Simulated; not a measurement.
# SmO3: one candidate of a structure search, part 2 of 4

Aim: relax a trial structure of SmO3 and see where it ends.

DFT PBE, scalar-relativistic, plane waves, PAW; 4f electrons in the core of a trivalent norm-conserving potential.

**3. Coarse relaxation**

input.yaml: that of step 2 with these lines changed.

```diff
@@ -26 +26,6 @@
   eigenvalues: true
+relax:
+  adjacent_minimum: "off"
+  f_tol: 0.04
+  max_steps: 70
+  cell: { stress_tol: 0.4 }
```

The run is started by

```sh
dft run input.yaml --threads 1 --pin off --max-ram 2560MiB --backend cpu --events-out ev --progress --plain --runs-dir out
```

What it wrote:

```text
Warning: RAYON_NUM_THREADS=1 ignored (pool sized by the plan → 1); use --threads N
Sm: read from a norm-conserving record beside PAW files; such a site has no one-centre terms, and under a hybrid no exact exchange with its core (scaled_semilocal), whatever hamiltonian.pseudopotentials.frozen_core_exchange says
Engine: dft, x86_64-unknown-linux-gnu
Pseudopotentials: kind: paw
Pseudopotential: Sm, nc, valence charge 11, recommended cutoff 680.284656 eV (normal), <dir>
Pseudopotential: O, paw, valence charge 6, recommended cutoff 420 eV (normal), O.paw
Functional definition: PBE
  parameter kappa = 0.804
  parameter beta = 0.06672455060314922
  exchange = pbe_x(kappa = kappa, mu = beta*pi^2/3)
  correlation = pbe_c(beta = beta)
Crystal: 4 atoms, lattice volume = 64.228 Å³
Basis set: ecut = 690 eV, 2619 PW (Γ), exchange–correlation on 50×50×160 points (8 copies of the dense FFT grid, shifted against one another)
Bands: 19, of which v1, the nominal top of the filled ones, is band 15 counted from 1 (14 counted from 0)
Symmetry: 12 space group operations
Space group: P-6m2 (ITA 187), of the structure as read, at distance tolerance 4.0e-5 Å
k-points: 14 of 72 (time reversal used)
Non-local potential: Sm, projectors of the file, l = 0: 2, l = 1: 2, l = 2: 2, l = 3: 1
Non-local potential: O, projectors of the file, l = 0: 2, l = 1: 2, l = 2: 1
PAW form: soft (Blöchl's): semilocal exchange-correlation on the pseudo side does not see the compensation charge
PAW one-centre angular grid: O, 110 points (default); XC on 64 Gauss nodes
Initial density: superposition of atomic densities (chi_scale 0.1, normalization cell), built separately for each of the 2 bonded fragments (scf.initial_density.interfragment_charge_transfer: auto; true builds it for the cell as a whole; a typed value also counts as a typed key of the start: scf.initial_density.chi_scale says what that changes, if anything)
Initial wavefunctions: pseudopotential atomic-orbital guess
Functional: x = pbe(κ = 0.804, μ = 0.2195149727645171), c = pbe(β = 0.06672455060314922)
SCF iter   1: F=—  HF=-2829.635092 eV  |F-HF|=—  |Δ(HF+E_count)|=         —  Δρ=4.85e-1  dr2=8.82e2  ethr=3.10e-3  ⟨swp⟩=7.9  Hψ=1661  notcnv=0
preconditioner: auto → LDOS  [insulator: Δε(μ)=0.115 eV  Ē_g=8.484 eV  σ=0.100 eV  W_gap=0.55  n_scr=6 (ndim 8)  ℏωp=21.2 eV  f_vac=0.013  D(μ)=3.24/eV (n_scr^D=38)  ε∞_Penn≈7.3  β→1.0]
SCF iter   2: F=—  HF=-2876.799368 eV  |F-HF|=—  |Δ(HF+E_count)|=    4.72e1  Δρ=4.61e-1  dr2=3.32e2  ethr=3.10e-3  ⟨swp⟩=10.4  Hψ=2519  notcnv=0  defer=6
SCF iter   3: F=—  HF=-2805.015279 eV  |F-HF|=—  |Δ(HF+E_count)|=    7.18e1  Δρ=1.80e-1  dr2=1.43e2  ethr=3.10e-3  ⟨swp⟩=7.5  Hψ=1248  notcnv=0  defer=6
SCF iter   4: F=—  HF=-2788.400368 eV  |F-HF|=—  |Δ(HF+E_count)|=    1.66e1  Δρ=2.21e-1  dr2=5.97e1  ethr=3.10e-3  ⟨swp⟩=6.9  Hψ=941  notcnv=0  defer=4
SCF iter   5: F=—  HF=-2789.087724 eV  |F-HF|=—  |Δ(HF+E_count)|=   6.87e-1  Δρ=1.97e-1  dr2=1.07e2  ethr=3.10e-3  ⟨swp⟩=3.0  Hψ=642  notcnv=0  defer=2
SCF iter   6: F=—  HF=-2781.899969 eV  |F-HF|=—  |Δ(HF+E_count)|=    7.19e0  Δρ=2.34e-1  dr2=8.56e1  ethr=3.10e-3  ⟨swp⟩=4.4  Hψ=732  notcnv=0  defer=6
SCF iter   7: F=—  HF=-2780.196799 eV  |F-HF|=—  |Δ(HF+E_count)|=    1.70e0  Δρ=1.72e-1  dr2=3.59e1  ethr=3.10e-3  ⟨swp⟩=2.1  Hψ=469  notcnv=0  defer=4
SCF iter   8: F=—  HF=-2780.493097 eV  |F-HF|=—  |Δ(HF+E_count)|=   2.96e-1  Δρ=1.95e-1  dr2=4.85e1  ethr=3.10e-3  ⟨swp⟩=3.4  Hψ=563  notcnv=0  defer=3
SCF iter   9: F=—  HF=-2779.304526 eV  |F-HF|=—  |Δ(HF+E_count)|=    1.19e0  Δρ=1.61e-2  dr2=5.79e-1  ethr=3.10e-3  ⟨swp⟩=2.7  Hψ=517  notcnv=0  defer=4
SCF iter  10: F=—  HF=-2780.610279 eV  |F-HF|=—  |Δ(HF+E_count)|=    1.31e0  Δρ=2.00e-1  dr2=5.28e1  ethr=2.00e-3  ⟨swp⟩=3.0  Hψ=482  notcnv=0  defer=4  recentre
SCF iter  11: F=—  HF=-2779.330709 eV  |F-HF|=—  |Δ(HF+E_count)|=    1.28e0  Δρ=4.63e-2  dr2=3.67e0  ethr=2.00e-3  ⟨swp⟩=2.4  Hψ=461  notcnv=0  defer=4
SCF iter  12: F=—  HF=-2779.289545 eV  |F-HF|=—  |Δ(HF+E_count)|=   4.12e-2  Δρ=2.48e-2  dr2=1.35e0  ethr=2.00e-3  ⟨swp⟩=1.4  Hψ=330  notcnv=0
SCF iter  13: F=—  HF=-2779.280051 eV  |F-HF|=—  |Δ(HF+E_count)|=   9.49e-3  Δρ=2.82e-2  dr2=1.01e0  ethr=2.00e-3  ⟨swp⟩=1.7  Hψ=281  notcnv=0
SCF iter  14: F=—  HF=-2779.266756 eV  |F-HF|=—  |Δ(HF+E_count)|=   1.33e-2  Δρ=8.59e-3  dr2=9.97e-2  ethr=2.00e-3  ⟨swp⟩=1.6  Hψ=333  notcnv=0
SCF iter  15: F=—  HF=-2779.265140 eV  |F-HF|=—  |Δ(HF+E_count)|=   1.62e-3  Δρ=2.09e-3  dr2=4.55e-3  ethr=3.44e-4  ⟨swp⟩=1.6  Hψ=291  notcnv=0
SCF iter  16: F=—  HF=-2779.264960 eV  |F-HF|=—  |Δ(HF+E_count)|=   1.80e-4  Δρ=1.15e-3  dr2=1.85e-3  ethr=1.57e-5  ⟨swp⟩=1.8  Hψ=308  notcnv=0
SCF iter  17: F=—  HF=-2779.264940 eV  |F-HF|=—  |Δ(HF+E_count)|=   1.96e-5  Δρ=6.07e-4  dr2=4.34e-4  ethr=6.37e-6  ⟨swp⟩=1.4  Hψ=278  notcnv=0
SCF iter  18: F=—  HF=-2779.264932 eV  |F-HF|=—  |Δ(HF+E_count)|=   8.46e-6  Δρ=5.81e-5  dr2=4.63e-6  ethr=1.50e-6  ⟨swp⟩=1.4  Hψ=278  notcnv=0
SCF iter  19: F=—  HF=-2779.264920 eV  |F-HF|=—  |Δ(HF+E_count)|=   1.19e-5  Δρ=7.17e-6  dr2=6.02e-8  ethr=3.45e-10  ⟨swp⟩=7.2  Hψ=1629  notcnv=0
SCF iter  20: F=-2779.264920 eV  HF=-2779.264920 eV  |F-HF|=4.04e-8  |Δ(HF+E_count)|=  1.93e-10  Δρ=6.54e-6  dr2=4.35e-8  ethr=2.07e-10  ⟨swp⟩=3.0  Hψ=884  notcnv=0
SCF 1 converged in 20 iterations: F = -2779.264920 eV  dr2 = 4.35e-8
relax step   1: F+E_penalty+E_count = -2779.26491986 eV  Δ(F+E_penalty+E_count) = +0.000e0 eV  max|allowed force component| = 3.081e0 eV/Å  Δτ_max = 0.0000 Å  P = -5.639 GPa  Ω = 64.228 Å³  (20 SCF iters, dr2 threshold 1.00e-7 eV, accepted)
Crystal: 4 atoms, lattice volume = 62.980 Å³
Basis set: ecut = 690 eV, 2605 PW (Γ), exchange–correlation on 50×50×160 points (8 copies of the dense FFT grid, shifted against one another)
Initial density: handed on by an earlier stage of this run
Initial wavefunctions: those handed on with the density
SCF iter   1: F=—  HF=-2781.758972 eV  |F-HF|=—  |Δ(HF+E_count)|=         —  Δρ=1.04e-1  dr2=1.01e1  ethr=3.10e-3  ⟨swp⟩=9.2  Hψ=1648  notcnv=0
preconditioner: auto → LDOS  [metal: Δε(μ)=0.020 eV  Ē_g=11.173 eV  σ=0.100 eV  W_gap=0.11  n_scr=6 (ndim 8)  ℏωp=24.3 eV  f_vac=0.025  D(μ)=12.92/eV (n_scr^D=226)  β→1.0]
SCF iter   2: F=—  HF=-2781.310091 eV  |F-HF|=—  |Δ(HF+E_count)|=   4.49e-1  Δρ=5.40e-2  dr2=2.51e0  ethr=3.10e-3  ⟨swp⟩=2.9  Hψ=570  notcnv=0  defer=2
SCF iter   3: F=—  HF=-2781.273116 eV  |F-HF|=—  |Δ(HF+E_count)|=   3.70e-2  Δρ=4.07e-2  dr2=1.20e0  ethr=3.10e-3  ⟨swp⟩=2.1  Hψ=375  notcnv=0  defer=2
SCF iter   4: F=—  HF=-2781.245169 eV  |F-HF|=—  |Δ(HF+E_count)|=   2.79e-2  Δρ=1.10e-2  dr2=1.15e-1  ethr=3.10e-3  ⟨swp⟩=1.2  Hψ=364  notcnv=0  defer=1
SCF iter   5: F=—  HF=-2781.241934 eV  |F-HF|=—  |Δ(HF+E_count)|=   3.24e-3  Δρ=2.40e-3  dr2=4.11e-3  ethr=3.98e-4  ⟨swp⟩=1.6  Hψ=283  notcnv=0  defer=1
SCF iter   6: F=—  HF=-2781.241663 eV  |F-HF|=—  |Δ(HF+E_count)|=   2.70e-4  Δρ=2.75e-4  dr2=2.71e-5  ethr=1.42e-5  ⟨swp⟩=1.9  Hψ=295  notcnv=0  defer=1
SCF iter   7: F=—  HF=-2781.241649 eV  |F-HF|=—  |Δ(HF+E_count)|=   1.44e-5  Δρ=3.97e-4  dr2=1.59e-4  ethr=9.36e-8  ⟨swp⟩=2.6  Hψ=489  notcnv=0  defer=1
SCF iter   8: F=—  HF=-2781.241648 eV  |F-HF|=—  |Δ(HF+E_count)|=   1.42e-6  Δρ=2.07e-4  dr2=4.80e-5  ethr=9.36e-8  ⟨swp⟩=1.2  Hψ=269  notcnv=0  defer=1
SCF iter   9: F=—  HF=-2781.241647 eV  |F-HF|=—  |Δ(HF+E_count)|=   8.81e-7  Δρ=1.04e-4  dr2=1.42e-5  ethr=9.36e-8  ⟨swp⟩=1.4  Hψ=274  notcnv=0  defer=1
SCF iter  10: F=—  HF=-2781.241646 eV  |F-HF|=—  |Δ(HF+E_count)|=   3.51e-7  Δρ=2.11e-5  dr2=5.39e-7  ethr=4.89e-8  ⟨swp⟩=1.5  Hψ=273  notcnv=0  defer=1
SCF iter  11: F=-2781.241646 eV  HF=-2781.241646 eV  |F-HF|=5.46e-8  |Δ(HF+E_count)|=   7.68e-8  Δρ=8.24e-6  dr2=6.15e-8  ethr=1.38e-9  ⟨swp⟩=4.4  Hψ=924  notcnv=0
SCF 2 converged in 11 iterations: F = -2781.241646 eV  dr2 = 6.15e-8
relax step   2: F+E_penalty+E_count = -2781.24164640 eV  Δ(F+E_penalty+E_count) = -1.977e0 eV  max|allowed force component| = 3.746e0 eV/Å  Δτ_max = 0.1514 Å  P = -3.451 GPa  Ω = 62.980 Å³  energy of the carried Pulay correction = +2.426e-5 eV  (11 SCF iters, dr2 threshold 4.00e-7 eV, accepted)
Crystal: 4 atoms, lattice volume = 61.806 Å³
Basis set: ecut = 690 eV, 2555 PW (Γ), exchange–correlation on 50×50×160 points (8 copies of the dense FFT grid, shifted against one another)
SCF iter   1: F=—  HF=-2783.843137 eV  |F-HF|=—  |Δ(HF+E_count)|=         —  Δρ=1.03e-1  dr2=1.06e1  ethr=3.10e-3  ⟨swp⟩=8.9  Hψ=1694  notcnv=0
preconditioner: auto → LDOS  [metal: Δε(μ)=0.012 eV  Ē_g=11.812 eV  σ=0.100 eV  W_gap=0.07  n_scr=6 (ndim 8)  ℏωp=24.5 eV  f_vac=0.035  D(μ)=11.06/eV (n_scr^D=188)  β→1.0]
SCF iter   2: F=—  HF=-2783.904896 eV  |F-HF|=—  |Δ(HF+E_count)|=   6.18e-2  Δρ=1.59e-1  dr2=2.81e1  ethr=3.10e-3  ⟨swp⟩=2.5  Hψ=575  notcnv=0  defer=2  recentre
SCF iter   3: F=—  HF=-2783.473183 eV  |F-HF|=—  |Δ(HF+E_count)|=   4.32e-1  Δρ=6.57e-2  dr2=5.25e0  ethr=3.10e-3  ⟨swp⟩=2.1  Hψ=455  notcnv=0  defer=2
SCF iter   4: F=—  HF=-2783.382523 eV  |F-HF|=—  |Δ(HF+E_count)|=   9.07e-2  Δρ=1.24e-2  dr2=2.18e-1  ethr=3.10e-3  ⟨swp⟩=1.2  Hψ=381  notcnv=0  defer=2
SCF iter   5: F=—  HF=-2783.380349 eV  |F-HF|=—  |Δ(HF+E_count)|=   2.17e-3  Δρ=5.42e-3  dr2=7.35e-3  ethr=7.51e-4  ⟨swp⟩=1.9  Hψ=290  notcnv=0  defer=2
SCF iter   6: F=—  HF=-2783.379401 eV  |F-HF|=—  |Δ(HF+E_count)|=   9.48e-4  Δρ=1.00e-3  dr2=2.02e-4  ethr=2.54e-5  ⟨swp⟩=1.7  Hψ=294  notcnv=0  defer=2
SCF iter   7: F=—  HF=-2783.379442 eV  |F-HF|=—  |Δ(HF+E_count)|=   4.14e-5  Δρ=8.84e-4  dr2=8.31e-4  ethr=6.98e-7  ⟨swp⟩=2.5  Hψ=457  notcnv=0  defer=2
SCF iter   8: F=—  HF=-2783.379427 eV  |F-HF|=—  |Δ(HF+E_count)|=   1.55e-5  Δρ=3.73e-4  dr2=1.60e-4  ethr=6.98e-7  ⟨swp⟩=1.1  Hψ=266  notcnv=0  defer=2
SCF iter   9: F=—  HF=-2783.379425 eV  |F-HF|=—  |Δ(HF+E_count)|=   1.56e-6  Δρ=1.34e-4  dr2=1.85e-5  ethr=5.52e-7  ⟨swp⟩=1.1  Hψ=265  notcnv=0  defer=2
SCF iter  10: F=—  HF=-2783.379425 eV  |F-HF|=—  |Δ(HF+E_count)|=   5.36e-7  Δρ=7.13e-5  dr2=6.31e-6  ethr=6.36e-8  ⟨swp⟩=1.9  Hψ=301  notcnv=0  defer=2
SCF iter  11: F=-2783.379424 eV  HF=-2783.379425 eV  |F-HF|=1.69e-7  |Δ(HF+E_count)|=   3.18e-8  Δρ=1.22e-5  dr2=1.78e-7  ethr=1.38e-9  ⟨swp⟩=4.2  Hψ=1092  notcnv=0
SCF 3 converged in 11 iterations: F = -2783.379424 eV  dr2 = 1.78e-7
relax step   3: F+E_penalty+E_count = -2783.37942449 eV  Δ(F+E_penalty+E_count) = -2.138e0 eV  max|allowed force component| = 3.392e0 eV/Å  Δτ_max = 0.1600 Å  P = +1.302 GPa  Ω = 61.806 Å³  energy of the carried Pulay correction = +4.751e-5 eV  (11 SCF iters, dr2 threshold 4.00e-7 eV, accepted)
[... from here on, the SCF cycles and remarks between the steps are left out ...]
relax step   4: F+E_penalty+E_count = -2785.17303377 eV  Δ(F+E_penalty+E_count) = -1.794e0 eV  max|allowed force component| = 1.773e0 eV/Å  Δτ_max = 0.1615 Å  P = +7.399 GPa  Ω = 61.991 Å³  energy of the carried Pulay correction = +4.382e-5 eV  (9 SCF iters, dr2 threshold 4.00e-7 eV, accepted)
relax step   5: F+E_penalty+E_count = -2786.30119979 eV  Δ(F+E_penalty+E_count) = -1.128e0 eV  max|allowed force component| = 8.986e-1 eV/Å  Δτ_max = 0.0833 Å  P = +6.925 GPa  Ω = 64.713 Å³  energy of the carried Pulay correction = -9.298e-6 eV  (10 SCF iters, dr2 threshold 4.00e-7 eV, accepted)
relax step   6: F+E_penalty+E_count = -2787.15106439 eV  Δ(F+E_penalty+E_count) = -8.499e-1 eV  max|allowed force component| = 7.030e-1 eV/Å  Δτ_max = 0.0361 Å  P = +4.510 GPa  Ω = 66.467 Å³  energy of the carried Pulay correction = -4.233e-5 eV  (9 SCF iters, dr2 threshold 4.00e-7 eV, accepted)
relax step   7: F+E_penalty+E_count = -2787.79435264 eV  Δ(F+E_penalty+E_count) = -6.433e-1 eV  max|allowed force component| = 6.813e-1 eV/Å  Δτ_max = 0.0333 Å  P = +4.087 GPa  Ω = 65.972 Å³  energy of the carried Pulay correction = -3.310e-5 eV  (10 SCF iters, dr2 threshold 4.00e-7 eV, accepted)
relax step   8: F+E_penalty+E_count = -2788.42736807 eV  Δ(F+E_penalty+E_count) = -6.330e-1 eV  max|allowed force component| = 6.690e-1 eV/Å  Δτ_max = 0.0393 Å  P = +3.795 GPa  Ω = 64.634 Å³  energy of the carried Pulay correction = -7.784e-6 eV  (10 SCF iters, dr2 threshold 4.00e-7 eV, accepted)
relax step   9: F+E_penalty+E_count = -2789.13982612 eV  Δ(F+E_penalty+E_count) = -7.125e-1 eV  max|allowed force component| = 8.071e-1 eV/Å  Δτ_max = 0.0199 Å  P = +2.603 GPa  Ω = 62.843 Å³  energy of the carried Pulay correction = +2.694e-5 eV  (9 SCF iters, dr2 threshold 4.00e-7 eV, accepted)
relax step  10: F+E_penalty+E_count = -2789.82756380 eV  Δ(F+E_penalty+E_count) = -6.877e-1 eV  max|allowed force component| = 5.803e-1 eV/Å  Δτ_max = 0.0286 Å  P = +5.185 GPa  Ω = 59.802 Å³  energy of the carried Pulay correction = +8.821e-5 eV  (8 SCF iters, dr2 threshold 4.00e-7 eV, accepted)
relax step  11: F+E_penalty+E_count = -2790.36069874 eV  Δ(F+E_penalty+E_count) = -5.331e-1 eV  max|allowed force component| = 5.092e-1 eV/Å  Δτ_max = 0.0224 Å  P = +10.541 GPa  Ω = 56.873 Å³  energy of the carried Pulay correction = +1.501e-4 eV  (7 SCF iters, dr2 threshold 4.00e-7 eV, accepted)
relax step  12: F+E_penalty+E_count = -2790.63464229 eV  Δ(F+E_penalty+E_count) = -2.739e-1 eV  max|allowed force component| = 6.064e-1 eV/Å  Δτ_max = 0.0046 Å  P = +2.761 GPa  Ω = 59.915 Å³  energy of the carried Pulay correction = +8.587e-5 eV  (8 SCF iters, dr2 threshold 4.00e-7 eV, accepted)
relax step  13: F+E_penalty+E_count = -2790.65847269 eV  Δ(F+E_penalty+E_count) = -2.383e-2 eV  max|allowed force component| = 4.365e-1 eV/Å  Δτ_max = 0.0615 Å  P = -0.773 GPa  Ω = 60.685 Å³  energy of the carried Pulay correction = +7.011e-5 eV  (8 SCF iters, dr2 threshold 4.00e-7 eV, accepted)
relax step  14: F+E_penalty+E_count = -2790.66385901 eV  Δ(F+E_penalty+E_count) = -5.386e-3 eV  max|allowed force component| = 3.025e-3 eV/Å  Δτ_max = 0.0243 Å  P = +0.039 GPa  Ω = 60.646 Å³  energy of the carried Pulay correction = +7.090e-5 eV  (6 SCF iters, dr2 threshold 4.00e-7 eV, accepted)
relax step  15: F+E_penalty+E_count = -2790.99955093 eV  Δ(F+E_penalty+E_count) = -3.357e-1 eV  max|allowed force component| = 6.183e-3 eV/Å  Δτ_max = 0.0000 Å  P = +4.648 GPa  Ω = 60.646 Å³  stress off target by 6.89e0 GPa  SCF on the basis re-selected at this cell (its energy is not comparable with the rows above)  (9 SCF iters)
relax step  16: F+E_penalty+E_count = -2791.08590768 eV  Δ(F+E_penalty+E_count) = -8.636e-2 eV  max|allowed force component| = 1.707e-2 eV/Å  Δτ_max = 0.0099 Å  P = +0.612 GPa  Ω = 63.822 Å³  energy of the carried Pulay correction = -1.201e-4 eV  (7 SCF iters, dr2 threshold 4.00e-7 eV, accepted)
relax step  17: F+E_penalty+E_count = -2791.09201840 eV  Δ(F+E_penalty+E_count) = -6.111e-3 eV  max|allowed force component| = 9.983e-3 eV/Å  Δτ_max = 0.0115 Å  P = +0.385 GPa  Ω = 64.331 Å³  energy of the carried Pulay correction = -1.270e-4 eV  (7 SCF iters, dr2 threshold 4.00e-7 eV, accepted)
relax step  18: F+E_penalty+E_count = -2791.09275540 eV  Δ(F+E_penalty+E_count) = -7.370e-4 eV  max|allowed force component| = 3.241e-3 eV/Å  Δτ_max = 0.0055 Å  P = -0.002 GPa  Ω = 64.584 Å³  energy of the carried Pulay correction = -1.410e-4 eV  (6 SCF iters, dr2 threshold 4.00e-7 eV, accepted)
iter 1 solved again at ethr=1.05e-8 eV; its pass at ethr=3.10e-3 eV (dr2=3.04e-6 eV) is discarded
SCF iter   1: F=—  HF=-2791.092285 eV  |F-HF|=—  |Δ(HF+E_count)|=         —  Δρ=1.70e-4  dr2=6.25e-7  ethr=1.05e-8  ⟨swp⟩=5.2  Hψ=2442  notcnv=0
preconditioner: auto → LDOS  [metal: Δε(μ)=0.034 eV  Ē_g=14.194 eV  σ=0.100 eV  W_gap=0.19  n_scr=20 (ndim 8)  ℏωp=24.0 eV  f_vac=0.145  D(μ)=4.85/eV (n_scr^D=58)  β→1.0]
SCF iter   2: F=—  HF=-2791.093125 eV  |F-HF|=—  |Δ(HF+E_count)|=   8.41e-4  Δρ=1.87e-5  dr2=1.74e-7  ethr=2.15e-9  ⟨swp⟩=2.9  Hψ=505  notcnv=0
SCF iter   3: F=—  HF=-2791.093125 eV  |F-HF|=—  |Δ(HF+E_count)|=   3.90e-8  Δρ=1.34e-5  dr2=5.13e-8  ethr=6.00e-10  ⟨swp⟩=2.1  Hψ=403  notcnv=0
SCF iter   4: F=—  HF=-2791.093125 eV  |F-HF|=—  |Δ(HF+E_count)|=   4.73e-7  Δρ=6.93e-6  dr2=2.35e-8  ethr=1.77e-10  ⟨swp⟩=2.3  Hψ=391  notcnv=0
SCF iter   5: F=—  HF=-2791.093125 eV  |F-HF|=—  |Δ(HF+E_count)|=   3.75e-7  Δρ=4.24e-6  dr2=8.15e-9  ethr=8.11e-11  ⟨swp⟩=2.1  Hψ=321  notcnv=0
SCF iter   6: F=-2791.093125 eV  HF=-2791.093125 eV  |F-HF|=7.70e-10  |Δ(HF+E_count)|=   9.32e-8  Δρ=1.23e-6  dr2=1.23e-9  ethr=8.83e-12  ⟨swp⟩=4.2  Hψ=1243  notcnv=0
SCF 19 converged in 6 iterations: F = -2791.093125 eV  dr2 = 1.23e-9
relax step  19: F+E_penalty+E_count = -2791.09312536 eV  Δ(F+E_penalty+E_count) = -3.700e-4 eV  max|allowed force component| = 3.598e-3 eV/Å  Δτ_max = 0.0000 Å  P = +0.015 GPa  Ω = 64.584 Å³  stress off target by 3.22e-2 GPa  SCF on the basis re-selected at this cell (its energy is not comparable with the rows above)  (6 SCF iters)
basis re-selected at this cell: Δ(F+E_penalty+E_count) = -3.700e-4 eV, ΔP = +0.017 GPa vs the last step (what re-selecting the basis moved, of the pressure what is left beyond the Pulay correction that the steps carried, after the strain that the cell walked since its last selection, with what the two solves' SCF thresholds leave and, on support functions, any second-order correction that the steps lacked; it is no measure of the basis error at this ecutwfc). This SCF's stress stands 3.22e-2 GPa from its target on what of the cell is left free (relax.cell.stress_tol is 4.00e-1 GPa) and its largest allowed force component is 3.60e-3 eV/Å (relax.f_tol is 4.00e-2 eV/Å): within both
SCF converged after 6 iterations
Free energy (F): -2791.093125 eV
Harris-Foulkes:  -2791.093125 eV  (|F-HF|=7.70e-10)
Internal energy: -2791.068880 eV  (E = F + TS)
E sigma→0 (E₀):  -2791.081002 eV
Entropy (-TS):   -0.024246 eV (-6.061 meV/atom)
Fermi energy:    5.815325 eV
--- Per-component energies (eV) ---
  E_band       = -174.154543
  E_kinetic    = 776.737039
  E_local      = -1834.579339  (includes V_loc(G=0)·N_el)
  E_nonlocal   = 178.836242
  E_hartree    = 638.018484
  E_xc         = -491.419002
  E_vxc        = -466.900051  (∫ρ·V_xc dr)
  E_paw        = -471.858642  (= ΣΔE_a)
  E_vpaw       = -104.285893  (= ΣTr[D̂ρ^β])
  E_aug_tail   = 0.000797  (compensation charges beyond the density's cutoff)
  E_ewald      = -1586.804458
  E_smearing   = -0.024246  (= −TS)
  E_closure    = -0.000000  (closes the sum)
  Σ components = -2791.093125   (vs F -2791.093125, Δ=0.00e0)
--- Forces (eV/Å), atoms counted from 1 ---
  atom   1  Sm     0.00000000     0.00000000     0.00000000
  atom   2  O      0.00000000     0.00000000     0.00000000
  atom   3  O     -0.00000000    -0.00000000    -0.00359795
  atom   4  O     -0.00000000    -0.00000000     0.00359795
  max |Σ_I F_I| component: 5.55e-17 eV/Å
--- Stress (GPa, compression-positive) ---
        0.032196       0.000000      -0.000000
        0.000000       0.032196      -0.000000
       -0.000000      -0.000000      -0.020821
  P = ⅓ Tr σ = 0.0145 GPa (0.145 kbar)
--- Band table (eV; the first three rows and the last of 14) ---
  k-point 0: bands = ["-33.9608", "-16.1222", "-13.4956", "-13.4956", "-13.3798", "-9.9384", "-8.7638", "-0.0373", "0.2603", "0.2603", "4.4909", "4.4909", "5.3844", "5.3844", "5.6392", "8.6539", "10.7374", "11.7217", "11.7217"]
  k-point 1: bands = ["-33.9561", "-16.0913", "-14.1236", "-13.4870", "-13.4870", "-8.9482", "-8.3051", "0.3150", "0.3290", "0.3290", "3.1889", "3.7697", "3.7697", "5.6318", "5.6318", "9.0477", "9.3550", "12.4418", "12.4418"]
  k-point 2: bands = ["-33.9541", "-16.3526", "-13.5210", "-13.3414", "-13.2454", "-9.9271", "-8.8372", "-0.0740", "0.2572", "0.4388", "4.4143", "4.5178", "5.3314", "5.3739", "5.6720", "9.3766", "10.7279", "11.4603", "11.7804"]
  k-point 13: bands = ["-33.9262", "-16.9184", "-13.9490", "-13.7103", "-12.4622", "-9.2862", "-8.2819", "0.4437", "0.5383", "1.3201", "2.7655", "2.9640", "4.6712", "4.8105", "6.0533", "8.5028", "9.7445", "11.9909", "12.7020"]
--- Relaxed structure (17 steps of the walk, 17 accepted, 2 SCFs on fresh bases) ---
  F+E_penalty+E_count = -2791.09312536 eV   max|allowed force component| = 3.598e-3 eV/Å   (the final SCF, on the basis selected at the relaxed cell)
  cell:  # Å, volume = 64.5837 Å³
    - [4.07080085149061, 4.1006811984003435e-9, 0.0]
    - [-2.0354004292965993, 3.525416949087851, 0.0]
    - [0.0, 0.0, 4.5002087461088305]
  atoms:
    - { symbol: Sm, position: [0.33333333333333337, 0.6666666666666666, 0.4999999999999999] }
    - { symbol: O, position: [0.33333333333333337, 0.6666666666666666, 0.0] }
    - { symbol: O, position: [0.6666666666666665, 0.3333333333333333, 0.664377514646919] }
    - { symbol: O, position: [0.6666666666666665, 0.3333333333333333, 0.3356224853530809] }
```

Run time: 30 s. Hardware: 1 thread of AMD EPYC 9R45 (Zen 5), shared host; peak memory 0.34 GiB.

Relaxation path:

```csv
step,E - E(step 1) (eV/cell),largest force component (eV/Å),pressure (GPa),volume (Å³)
1,0.0000,3.0813,-5.64,64.23
2,-1.9767,3.7460,-3.45,62.98
3,-4.1145,3.3918,1.30,61.81
4,-5.9081,1.7726,7.40,61.99
5,-7.0363,0.8986,6.93,64.71
6,-7.8861,0.7030,4.51,66.47
7,-8.5294,0.6813,4.09,65.97
8,-9.1624,0.6690,3.79,64.63
9,-9.8749,0.8071,2.60,62.84
10,-10.5626,0.5803,5.19,59.80
11,-11.0958,0.5092,10.54,56.87
12,-11.3697,0.6064,2.76,59.92
13,-11.3936,0.4365,-0.77,60.69
14,-11.3989,0.0030,0.04,60.65
15,-11.7346,0.0062,4.65,60.65
16,-11.8210,0.0171,0.61,63.82
17,-11.8271,0.0100,0.39,64.33
18,-11.8278,0.0032,0.00,64.58
19,-11.8282,0.0036,0.01,64.58
```

Step 1 is the start. Steps 15, 19 each repeat the geometry before them on a plane-wave basis chosen anew, so the energy can jump there without any move.

|  | before | after | change |
| --- | --- | --- | --- |
| a (Å) | 2.866 | 4.071 | +42.1 % |
| b (Å) | 2.866 | 4.071 | +42.1 % |
| c (Å) | 9.031 | 4.500 | -50.2 % |
| volume (Å³/atom) | 16.06 | 16.15 | +0.6 % |
| shortest distance (Å) | 2.746 | 1.479 | -46.1 % |
| space group (0.01 Å) | P-6m2 | P-6m2 | same |

Forces and stress were held to the start's 12 operations: a distortion of lower symmetry was not tested.

(Continued in part 3 of 4.)
